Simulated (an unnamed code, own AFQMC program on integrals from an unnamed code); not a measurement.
# GaNS (singlet): AFQMC on the coupled-cluster ladder at distance Ga1–N3 = 3.055 Å, cc-pVDZ

How near does AFQMC come to the top of the ladder for GaNS (singlet)?

Method: cc-pVDZ, frozen cores; program: unnamed code, Gaussian basis, and an in-house AFQMC program on its integrals; all values are calculated.

The runs, in order: PBE (unrestricted); r2SCAN (unrestricted); PBE0 (unrestricted); B3LYP (unrestricted); wB97M-V (unrestricted); B2PLYP (unrestricted); CCSD(T) on RHF; CCSDT(Q) on RHF; Phaseless AFQMC, CISD trial on RHF; Phaseless AFQMC, single-determinant trial on RHF; UHF; CCSD(T) on UHF; CCSDT(Q) on UHF; Phaseless AFQMC, CISD trial on UHF; Phaseless AFQMC, single-determinant trial on UHF.

8 further runs of the same task are left out: 8 that didn't finish. Runs told in other sessions of the task aren't counted.

## (1) The geometry

The geometry derives from a PBE0/def2-TZVP stationary point (not a proven minimum). One bond is set to the value named and the two fragments are kept rigid. No spin-orbit coupling is included. The filled d shell of Ga may be among the frozen orbitals whatever the setting's name suggests.

3 atoms, charge 0, spin multiplicity 1.

Atoms are counted from 1 here; the program's logs count them from 0.

Bond lengths: S2–N3 1.526 Å.

## (2) PBE (unrestricted)

The input, in.yaml:

```yaml
crystal:
  periodic: [false, false, false]
  atoms:
    - {symbol: Ga, position_ang: [0.000000, 0.000000, 2.545433]}
    - {symbol: S, position_ang: [0.000000, 0.000000, -2.035867]}
    - {symbol: N, position_ang: [0.000000, 0.000000, -0.509567]}
basis:
  gaussian: {orbitals: cc-pVDZ}
magnetization: {spin_polarized: true, initial_magnetization: 0}
hamiltonian: {xc: {name: PBE}}
output: {orbitals: {seedname: orbitals}}
```

Started as:

```console
$ dft run in.yaml --threads 1 --pin off --events-out ev --progress --plain --max-ram 1382MiB
```

Output:

```text
Functional definition: PBE
  name "PBE"
  cite "Perdew, Burke & Ernzerhof, Phys. Rev. Lett. 77, 3865 (1996) doi:10.1103/PhysRevLett.77.3865"
  parent pbe
  parameter kappa = 0.804
  parameter beta = 0.06672455060314922
  exchange = pbe_x(kappa = kappa, mu = beta*pi^2/3)
  correlation = pbe_c(beta = beta)
654 factors; integrals over basis functions are off by at most 1.1e-3 eV
mean field evaluation 1: about -64673.2078 eV, gradient 4.7e1 eV
mean field evaluation 2: about -64454.5189 eV, gradient 1.0e2 eV
mean field evaluation 4: about -64682.2516 eV, gradient 1.2e1 eV
mean field evaluation 8: about -64682.7384 eV, gradient 1.6e1 eV
mean field evaluation 16: about -64685.1775 eV, gradient 1.1e-3 eV
mean field evaluation 32: about -64685.5580 eV, gradient 3.2e0 eV
mean field evaluation 64: about -64684.9469 eV, gradient 3.1e0 eV
mean field evaluation 96: about -64685.6832 eV, gradient 9.7e-3 eV
mean field evaluation 128: about -64685.6763 eV, gradient 3.7e-1 eV
mean field evaluation 160: about -64685.6619 eV, gradient 4.5e-1 eV
mean field evaluation 192: about -64685.6832 eV, gradient 6.1e-3 eV
mean field evaluation 224: about -64683.4727 eV, gradient 8.1e0 eV
mean field evaluation 256: about -64684.8121 eV, gradient 2.7e-1 eV
mean field -64685.68320215 eV, -2377.1550121482 hartree, gradient 8.8e-6 eV, S^2 1.003342; 16 other end points of the search recorded, 0 dependent functions left out
reference -64685.68323505 eV, -2377.1550133573 hartree; 27, 27 occupied and 32, 32 virtual orbitals, 654 factors
Total energy: -64685.68323505 eV, -2377.1550133573 hartree
```

Run time: 48 s. Hardware: 1 thread of Arm Neoverse N1, shared host.

From the report: ⟨S²⟩ of the determinant 1.003 (pure singlet: 0.00). The determinant of PBE (⟨S²⟩ 1.00) is far from a pure spin state, so its energy mixes those of several spin states; that is harmless only where they are near-degenerate.

## (3) r2SCAN (unrestricted)

Changes to in.yaml since step 2:

```diff
@@ -9,3 +9,2 @@
 magnetization: {spin_polarized: true, initial_magnetization: 0}
-hamiltonian: {xc: {name: PBE}}
-output: {orbitals: {seedname: orbitals}}
+hamiltonian: {xc: {name: r2SCAN}}
```

Launched as before.

Output, shortened:

```text
Functional definition: r2SCAN
  name "r2SCAN"
  cite "Furness, Kaplan, Ning, Perdew & Sun, J. Phys. Chem. Lett. 11, 8208 (2020) doi:10.1021/acs.jpclett.0c02405"
  cite "Furness, Kaplan, Ning, Perdew & Sun, J. Phys. Chem. Lett. 11, 9248 (2020) doi:10.1021/acs.jpclett.0c03077"
  parent r2scan
[...]
654 factors; integrals over basis functions are off by at most 1.1e-3 eV
[...]
mean field -64697.59488479 eV, -2377.5927584113 hartree, gradient 3.4e-6 eV, S^2 1.008033; 17 other end points of the search recorded, 0 dependent functions left out
reference -64697.59489731 eV, -2377.5927588712 hartree; 27, 27 occupied and 32, 32 virtual orbitals, 654 factors
Total energy: -64697.59489731 eV, -2377.5927588712 hartree
```

It took 94 s on 1 thread of Arm Neoverse N1, shared host.

From the report: ⟨S²⟩ of the determinant 1.008 (pure singlet: 0.00). The determinant of r2SCAN (⟨S²⟩ 1.01) is far from a pure spin state, so its energy mixes those of several spin states; that is harmless only where they are near-degenerate.

## (4) PBE0 (unrestricted)

Changes to in.yaml since step 3:

```diff
@@ -9,2 +9,3 @@
 magnetization: {spin_polarized: true, initial_magnetization: 0}
-hamiltonian: {xc: {name: r2SCAN}}
+hamiltonian: {xc: {name: PBE0}}
+output: {orbitals: {seedname: orbitals}}
```

The command is unchanged.

Output, shortened:

```text
Functional definition: PBE0
  name "PBE0"
  cite "Adamo & Barone, J. Chem. Phys. 110, 6158 (1999) doi:10.1063/1.478522"
  cite "Perdew, Burke & Ernzerhof, Phys. Rev. Lett. 77, 3865 (1996) doi:10.1103/PhysRevLett.77.3865"
  parent pbe
[...]
654 factors; integrals over basis functions are off by at most 1.1e-3 eV
[...]
mean field -64687.03424721 eV, -2377.2046621382 hartree, gradient 3.5e-6 eV, S^2 1.006200; 11 other end points of the search recorded, 0 dependent functions left out
reference -64687.03427221 eV, -2377.2046630569 hartree; 27, 27 occupied and 32, 32 virtual orbitals, 654 factors
Total energy: -64687.03427221 eV, -2377.2046630569 hartree
```

It took 35 s on 1 thread of Arm Neoverse N1, shared host.

From the report: ⟨S²⟩ of the determinant 1.006 (pure singlet: 0.00). The determinant of PBE0 (⟨S²⟩ 1.01) is far from a pure spin state, so its energy mixes those of several spin states; that is harmless only where they are near-degenerate.

## (5) B3LYP (unrestricted)

Changes to in.yaml since step 4:

```diff
@@ -9,3 +9,2 @@
 magnetization: {spin_polarized: true, initial_magnetization: 0}
-hamiltonian: {xc: {name: PBE0}}
-output: {orbitals: {seedname: orbitals}}
+hamiltonian: {xc: {name: B3LYP}}
```

Launched as before.

Output, shortened:

```text
Functional definition: B3LYP
  name "B3LYP"
  cite "Stephens, Devlin, Chabalowski & Frisch, J. Phys. Chem. 98, 11623 (1994) doi:10.1021/j100096a001"
  cite "Becke, Phys. Rev. A 38, 3098 (1988) doi:10.1103/PhysRevA.38.3098"
  cite "Lee, Yang & Parr, Phys. Rev. B 37, 785 (1988) doi:10.1103/PhysRevB.37.785"
  cite "Vosko, Wilk & Nusair, Can. J. Phys. 58, 1200 (1980) doi:10.1139/p80-159"
[...]
654 factors; integrals over basis functions are off by at most 1.1e-3 eV
[...]
mean field -64701.46524738 eV, -2377.7349916130 hartree, gradient 1.1e-5 eV, S^2 1.004785; 19 other end points of the search recorded, 0 dependent functions left out
reference -64701.46546325 eV, -2377.7349995461 hartree; 27, 27 occupied and 32, 32 virtual orbitals, 654 factors
Total energy: -64701.46546325 eV, -2377.7349995461 hartree
```

It took 49 s on 1 thread of Arm Neoverse N1, shared host.

From the report: ⟨S²⟩ of the determinant 1.005 (pure singlet: 0.00). The determinant of B3LYP (⟨S²⟩ 1.00) is far from a pure spin state, so its energy mixes those of several spin states; that is harmless only where they are near-degenerate.

## (6) wB97M-V (unrestricted)

Changes to in.yaml since step 5:

```diff
@@ -9,2 +9,3 @@
 magnetization: {spin_polarized: true, initial_magnetization: 0}
-hamiltonian: {xc: {name: B3LYP}}
+hamiltonian: {xc: {name: wB97M-V}}
+output: {orbitals: {seedname: orbitals}}
```

Launched as before.

Output, shortened:

```text
Functional definition: wB97M-V
  name "wB97M-V"
  cite "Mardirossian & Head-Gordon, J. Chem. Phys. 144, 214110 (2016) doi:10.1063/1.4952647"
  cite "Becke, J. Chem. Phys. 107, 8554 (1997) doi:10.1063/1.475007"
  cite "Vydrov & Van Voorhis, J. Chem. Phys. 133, 244103 (2010) doi:10.1063/1.3521275"
  # Of w^i u^j: cxij and so on, Table III.
[...]
  gx(w, u) = 1 - cx + cx01*u + cx10*w
  gss(w, u) = css00 + css04*u^4 + css10*w + css20*w^2 + css43*w^4*u^3
  gos(w, u) = cos00 + cos10*w + (cos20 + cos21*u)*w^2 + (cos60 + cos61*u)*w^6
[...]
      + integral(e_c_pw_mod_opposite_spin*gos(b97_w_opposite, b97_u_opposite)) + vv10(b, c)
654 factors; integrals over basis functions are off by at most 1.1e-3 eV
164 factors; integrals over basis functions are off by at most 1.7e-5 eV
[...]
mean field -64695.53295306 eV, -2377.5169838177 hartree, gradient 6.1e-6 eV, S^2 1.009855; 10 other end points of the search recorded, 0 dependent functions left out
reference -64695.53298790 eV, -2377.5169850982 hartree; 27, 27 occupied and 32, 32 virtual orbitals, 654 factors
Total energy: -64695.53298790 eV, -2377.5169850982 hartree
```

It took 1.8 min on 1 thread of Arm Neoverse N1, shared host; peak memory 0.29 GiB.

From the report: ⟨S²⟩ of the determinant 1.010 (pure singlet: 0.00). The determinant of wB97M-V (⟨S²⟩ 1.01) is far from a pure spin state, so its energy mixes those of several spin states; that is harmless only where they are near-degenerate.

## (7) B2PLYP (unrestricted)

Changes to in.yaml since step 6:

```diff
@@ -9,3 +9,3 @@
 magnetization: {spin_polarized: true, initial_magnetization: 0}
-hamiltonian: {xc: {name: wB97M-V}}
-output: {orbitals: {seedname: orbitals}}
+hamiltonian: {xc: {name: B2PLYP}}
+correlation: {electrons: outside_noble_gas}
```

The command is unchanged.

Output, shortened:

```text
Functional definition: B2PLYP
  name "B2PLYP"
  cite "Grimme, J. Chem. Phys. 124, 034108 (2006) doi:10.1063/1.2148954"
  cite "Becke, Phys. Rev. A 38, 3098 (1988) doi:10.1103/PhysRevA.38.3098"
  cite "Lee, Yang & Parr, Phys. Rev. B 37, 785 (1988) doi:10.1103/PhysRevB.37.785"
[...]
654 factors; integrals over basis functions are off by at most 1.1e-3 eV
[...]
mean field -64680.06322827 eV, -2376.9484819173 hartree, gradient 2.2e-6 eV, S^2 1.022500; 11 other end points of the search recorded, 0 dependent functions left out
20 core orbitals not correlated, not the lowest: weight in the atoms' cores, before any rotation towards them, 0.916 or more for the frozen orbitals, at most 0.086 for the correlated occupied ones
reference -64680.06336543 eV, -2376.9484869579 hartree; 7, 7 occupied and 32, 32 virtual orbitals, 654 factors
second order -11.28308918 eV of doubles, -0.00000000 eV of singles
Total energy: -64683.10979951 eV, -2377.0604413454 hartree
```

Wall time 39 s (1 thread of Arm Neoverse N1, shared host).

From the report: ⟨S²⟩ of the determinant 1.022 (pure singlet: 0.00). The determinant of B2PLYP (⟨S²⟩ 1.02) is far from a pure spin state, so its energy mixes those of several spin states; that is harmless only where they are near-degenerate.

## (8) CCSD(T) on RHF

Changes to in.yaml since step 7:

```diff
@@ -8,4 +8,3 @@
   gaussian: {orbitals: cc-pVDZ}
-magnetization: {spin_polarized: true, initial_magnetization: 0}
-hamiltonian: {xc: {name: B2PLYP}}
-correlation: {electrons: outside_noble_gas}
+magnetization: {spin_polarized: false}
+correlation: {method: ccsd_t, electrons: outside_noble_gas, hamiltonian_folder: ham}
```

Same command.

Output, shortened:

```text
Functional definition: HF
  name "HF"
  cite "Fock, Z. Phys. 61, 126 (1930) doi:10.1007/BF01340294"
  parent pbe
[...]
654 factors; integrals over basis functions are off by at most 1.1e-3 eV
[...]
mean field -64628.15949359 eV, -2375.0410548497 hartree, gradient 4.7e-6 eV, S^2 0.000000; 5 other end points of the search recorded, 0 dependent functions left out; unrestricted orbitals would lower it
[...]
determinant -64628.15949359 eV, -2375.0410548497 hartree, with singles and doubles -64638.44665863 eV, -2375.4191011919 hartree
determinant -64616.71951449 eV, -2374.6206433720 hartree, with singles and doubles -64625.13626845 eV, -2374.9299533749 hartree
unrestricted determinant -64630.21518695 eV, -2375.1166001872 hartree, S^2 1.4924
20 core orbitals not correlated: weight in the atoms' cores, before any rotation towards them, 1.000 or more for the frozen orbitals, at most 0.000 for the correlated occupied ones
reference -64628.15949359 eV, -2375.0410548497 hartree; 7, 7 occupied and 32, 32 virtual orbitals, 654 factors
second order -9.30652816 eV of doubles, -0.00000000 eV of singles
cycle   1  -10.34867448 eV  change   -6.2e-2 eV  update   2.7e-2
[...]
cycle  14  -10.34734182 eV  change    4.1e-7 eV  update   6.1e-6
perturbative correction -1.71788178 eV, -0.0631309911 hartree
WARN: the results are in doubt because among natural orbitals full CI differs from the method by +0.373 eV
Total energy: -64640.22471720 eV, -2375.4844436393 hartree
In doubt: among natural orbitals full CI differs from the method by +0.373 eV
```

It took 28 s on 1 thread of Arm Neoverse N1, shared host.

From the report: correlation -12.0652 eV; T1 0.141; largest double amplitude 0.50. The program marks this result as in doubt; its last lines say why.

This run also writes the integrals to the folder ham.

## (9) CCSDT(Q) on RHF

Changes to in.yaml since step 8:

```diff
@@ -9,2 +9,2 @@
 magnetization: {spin_polarized: false}
-correlation: {method: ccsd_t, electrons: outside_noble_gas, hamiltonian_folder: ham}
+correlation: {method: ccsdt_q, electrons: outside_noble_gas}
```

Launched as before.

Output, shortened:

```text
Functional definition: HF
  name "HF"
  cite "Fock, Z. Phys. 61, 126 (1930) doi:10.1007/BF01340294"
  parent pbe
[...]
1121 factors; integrals over basis functions are off by at most 2.0e-7 eV
[...]
mean field -64628.15958033 eV, -2375.0410580372 hartree, gradient 4.8e-6 eV, S^2 0.000000; 5 other end points of the search recorded, 0 dependent functions left out; unrestricted orbitals would lower it
[...]
determinant -64628.15958033 eV, -2375.0410580372 hartree, with singles and doubles -64638.44677367 eV, -2375.4191054194 hartree
determinant -64616.71964482 eV, -2374.6206481614 hartree, with singles and doubles -64625.13657658 eV, -2374.9299646984 hartree
unrestricted determinant -64630.21529249 eV, -2375.1166040657 hartree, S^2 1.4924
20 core orbitals not correlated: weight in the atoms' cores, before any rotation towards them, 1.000 or more for the frozen orbitals, at most 0.000 for the correlated occupied ones
reference -64628.15958033 eV, -2375.0410580372 hartree; 7, 7 occupied and 32, 32 virtual orbitals, 1121 factors
second order -9.30659354 eV of doubles, -0.00000000 eV of singles
cycle   1  -9.09962389 eV  change    2.1e-1 eV  update   3.6e-1
[...]
cycle  39  -11.34147376 eV  change   -1.3e-6 eV  update   1.3e-6
perturbative correction -0.54707896 eV, -0.0201047811 hartree
WARN: these amplitudes may be one of several solutions (largest doubles amplitude 0.91, level shift 0.00 eV)
Total energy: -64640.04813305 eV, -2375.4779542914 hartree
```

It took 68 s on 1 thread of Arm Neoverse N1, shared host; peak memory 0.27 GiB.

From the report: correlation -11.8886 eV; T1 0.173; largest double amplitude 0.91. The report flags that the cluster equations may have other roots.

## (10) Phaseless AFQMC, CISD trial on RHF

It reads the integrals that the CCSD(T) run on this determinant wrote.

Started as:

```console
$ afqmc ham --method phaseless --trial cisd --walkers 60 --populations 1 --least-time 40 --time-step 0.005 --steps-per-block 50 --equilibration-blocks 40 --max-blocks 300 --target-error 0.0009 --factor-cut 1e-05 --seed 2775 --release-times 0.24,0.51,0.99,1.62,2.4 --release-step 0.03 --release-every 4 --taylor-order 6
```

Output:

```text
orbitals 39  electrons 7 7  factors 271 of 654
reference energy -2375.04105485 Eh
CCSD correlation -0.38025728 Eh in 19 cycles, weight of the determinant in the CISD state 0.5265
energy of the start -2375.421312 Eh
 block  time / (1/Eh)  mean weight  energy / Eh
     1     0.250  1.0006  -2375.412480
     2     0.500  1.0012  -2375.417716
     3     0.750  1.0001  -2375.417288
     4     1.000  1.0003  -2375.425791
     5     1.250  0.9990  -2375.433097
     6     1.500  0.9992  -2375.450176
     7     1.750  1.0011  -2375.450323
     8     2.000  1.0002  -2375.500190
     9     2.250  1.0002  -2375.487295
    10     2.500  0.9961  -2375.481081
    17     4.250  1.0008  -2375.467923
    25     6.250  1.0006  -2375.496694
    33     8.250  1.0005  -2375.463942
    41    10.250  0.9981  -2375.457026
    49    12.250  0.9989  -2375.437162
    57    14.250  0.9975  -2375.446563
    65    16.250  1.0002  -2375.460447
    73    18.250  1.0006  -2375.441917
    81    20.250  1.0012  -2375.427814
    89    22.250  0.9987  -2375.448043
    97    24.250  0.9996  -2375.438732
   105    26.250  0.9987  -2375.454106
   113    28.250  1.0008  -2375.462450
   121    30.250  1.0004  -2375.448774
   129    32.250  1.0034  -2375.458059
   137    34.250  1.0018  -2375.457807
   145    36.250  0.9955  -2375.451993
   153    38.250  1.0013  -2375.438680
   161    40.250  1.0011  -2375.434997
   169    42.250  0.9998  -2375.452373
   177    44.250  0.9999  -2375.459630
   185    46.250  0.9991  -2375.445279
   193    48.250  0.9968  -2375.435254
   201    50.250  1.0014  -2375.458295
   209    52.250  0.9996  -2375.447523
   217    54.250  1.0016  -2375.459615
   225    56.250  1.0019  -2375.429380
   233    58.250  1.0023  -2375.467196
   241    60.250  1.0018  -2375.495185
   249    62.250  0.9944  -2375.439497
   257    64.250  1.0017  -2375.448252
   265    66.250  0.9966  -2375.446654
   273    68.250  1.0005  -2375.437173
   281    70.250  0.9986  -2375.449603
   289    72.250  0.9996  -2375.456894
   297    74.250  1.0016  -2375.435178
   305    76.250  0.9985  -2375.476378
   313    78.250  1.0013  -2375.466050
   321    80.250  0.9938  -2375.473834
   329    82.250  0.9974  -2375.448254
   337    84.250  0.9971  -2375.468993
blocks merged  error / Eh  count
     1  0.001009  300
     2  0.001185  150
     4  0.001438  75
     8  0.001393  37
    16  0.001597  18
    32  0.001705  9
released: time / (1/Eh)  energy / Eh  error  mean overlap
  0.24  -2375.450857  0.002343  0.9956
  0.51  -2375.453138  0.002796  0.9864
  0.99  -2375.457805  0.006250  0.9805
  1.62  -2375.456777  0.005175  0.9906
  2.40  -2375.455868  0.007139  0.9741
energy -2375.449566 +/- 0.001597 Eh
```

Energy -64639.2757 ± 0.0435 eV. Caveats: constraint bias not in the error; error above the target; large difference.

## (11) Phaseless AFQMC, single-determinant trial on RHF

It reads the integrals that the CCSD(T) run on this determinant wrote.

Started as:

```console
$ afqmc ham --method phaseless --trial hf --walkers 120 --populations 1 --least-time 40 --time-step 0.005 --steps-per-block 20 --equilibration-blocks 160 --max-blocks 600 --target-error 0.0027 --factor-cut 1e-05 --seed 1898 --taylor-order 6
```

Output:

```text
orbitals 39  electrons 7 7  factors 271 of 654
reference energy -2375.04105485 Eh
CCSD correlation -0.38025728 Eh in 19 cycles, weight of the determinant in the CISD state 0.5265
energy of the start -2375.041055 Eh
 block  time / (1/Eh)  mean weight  energy / Eh
     1     0.100  1.0001  -2375.115674
     2     0.200  1.0048  -2375.168189
     3     0.300  1.0015  -2375.212491
     4     0.400  1.0027  -2375.253759
     5     0.500  1.0013  -2375.274432
     6     0.600  1.0037  -2375.275771
     7     0.700  1.0020  -2375.314710
     8     0.800  1.0015  -2375.360495
     9     0.900  1.0010  -2375.374756
    10     1.000  1.0011  -2375.400629
    20     2.000  0.9999  -2375.426794
    39     3.900  0.9998  -2375.436327
    58     5.800  0.9993  -2375.458640
    77     7.700  1.0007  -2375.438621
    96     9.600  1.0007  -2375.438756
   115    11.500  0.9990  -2375.373618
   134    13.400  1.0003  -2375.428837
   153    15.300  0.9999  -2375.376469
   172    17.200  0.9989  -2375.400754
   191    19.100  1.0009  -2375.395239
   210    21.000  0.9996  -2375.390632
   229    22.900  1.0009  -2375.461988
   248    24.800  1.0008  -2375.400211
   267    26.700  0.9971  -2375.431998
   286    28.600  1.0012  -2375.437251
   305    30.500  1.0017  -2375.462982
   324    32.400  1.0015  -2375.491317
   343    34.300  0.9997  -2375.458989
   362    36.200  1.0007  -2375.495538
   381    38.100  0.9999  -2375.363490
   400    40.000  0.9992  -2375.467838
   419    41.900  0.9972  -2375.482826
   438    43.800  0.9986  -2375.395410
   457    45.700  1.0010  -2375.433927
   476    47.600  0.9989  -2375.449290
   495    49.500  1.0004  -2375.507590
   514    51.400  1.0005  -2375.385725
   533    53.300  1.0023  -2375.450706
   552    55.200  1.0013  -2375.461889
   571    57.100  0.9987  -2375.426600
   590    59.000  0.9992  -2375.425811
   609    60.900  0.9995  -2375.481148
   628    62.800  1.0002  -2375.485197
   647    64.700  1.0039  -2375.507741
   666    66.600  1.0027  -2375.476423
   685    68.500  1.0003  -2375.479458
   704    70.400  0.9994  -2375.413331
   723    72.300  0.9998  -2375.422304
   742    74.200  0.9992  -2375.417435
blocks merged  error / Eh  count
     1  0.001632  600
     2  0.002135  300
     4  0.002697  150
     8  0.003195  75
    16  0.003761  37
    32  0.004349  18
    64  0.005658  9
energy -2375.440133 +/- 0.004349 Eh
```

Energy -64639.0190 ± 0.1184 eV. Caveats: constraint bias not in the error; error above the target; large difference. The error still grows with block length (0.1023 to 0.1540 eV), so the bar may be too small.

## (12) UHF

Changes to in.yaml since step 9:

```diff
@@ -8,3 +8,4 @@
   gaussian: {orbitals: cc-pVDZ}
-magnetization: {spin_polarized: false}
-correlation: {method: ccsdt_q, electrons: outside_noble_gas}
+magnetization: {spin_polarized: true, initial_magnetization: 0}
+hamiltonian: {xc: hf}
+output: {orbitals: {seedname: orbitals}}
```

Started as:

```console
$ dft run in.yaml --threads 1 --pin off --events-out ev --progress --plain --max-ram 1382MiB
```

Output, shortened:

```text
Functional definition: HF
  name "HF"
  cite "Fock, Z. Phys. 61, 126 (1930) doi:10.1007/BF01340294"
  parent pbe
[...]
654 factors; integrals over basis functions are off by at most 1.1e-3 eV
[...]
mean field -64630.21518695 eV, -2375.1166001873 hartree, gradient 1.3e-6 eV, S^2 1.492368; 9 other end points of the search recorded, 0 dependent functions left out
reference -64630.21518695 eV, -2375.1166001873 hartree; 27, 27 occupied and 32, 32 virtual orbitals, 654 factors
Total energy: -64630.21518695 eV, -2375.1166001873 hartree
```

Run time: 24 s. Hardware: 1 thread of Arm Neoverse N1, shared host.

From the report: ⟨S²⟩ of the determinant 1.492 (pure singlet: 0.00). The determinant of HF (⟨S²⟩ 1.49) is far from a pure spin state, so its energy mixes those of several spin states; that is harmless only where they are near-degenerate.

(Continued in part 2 of 2.)
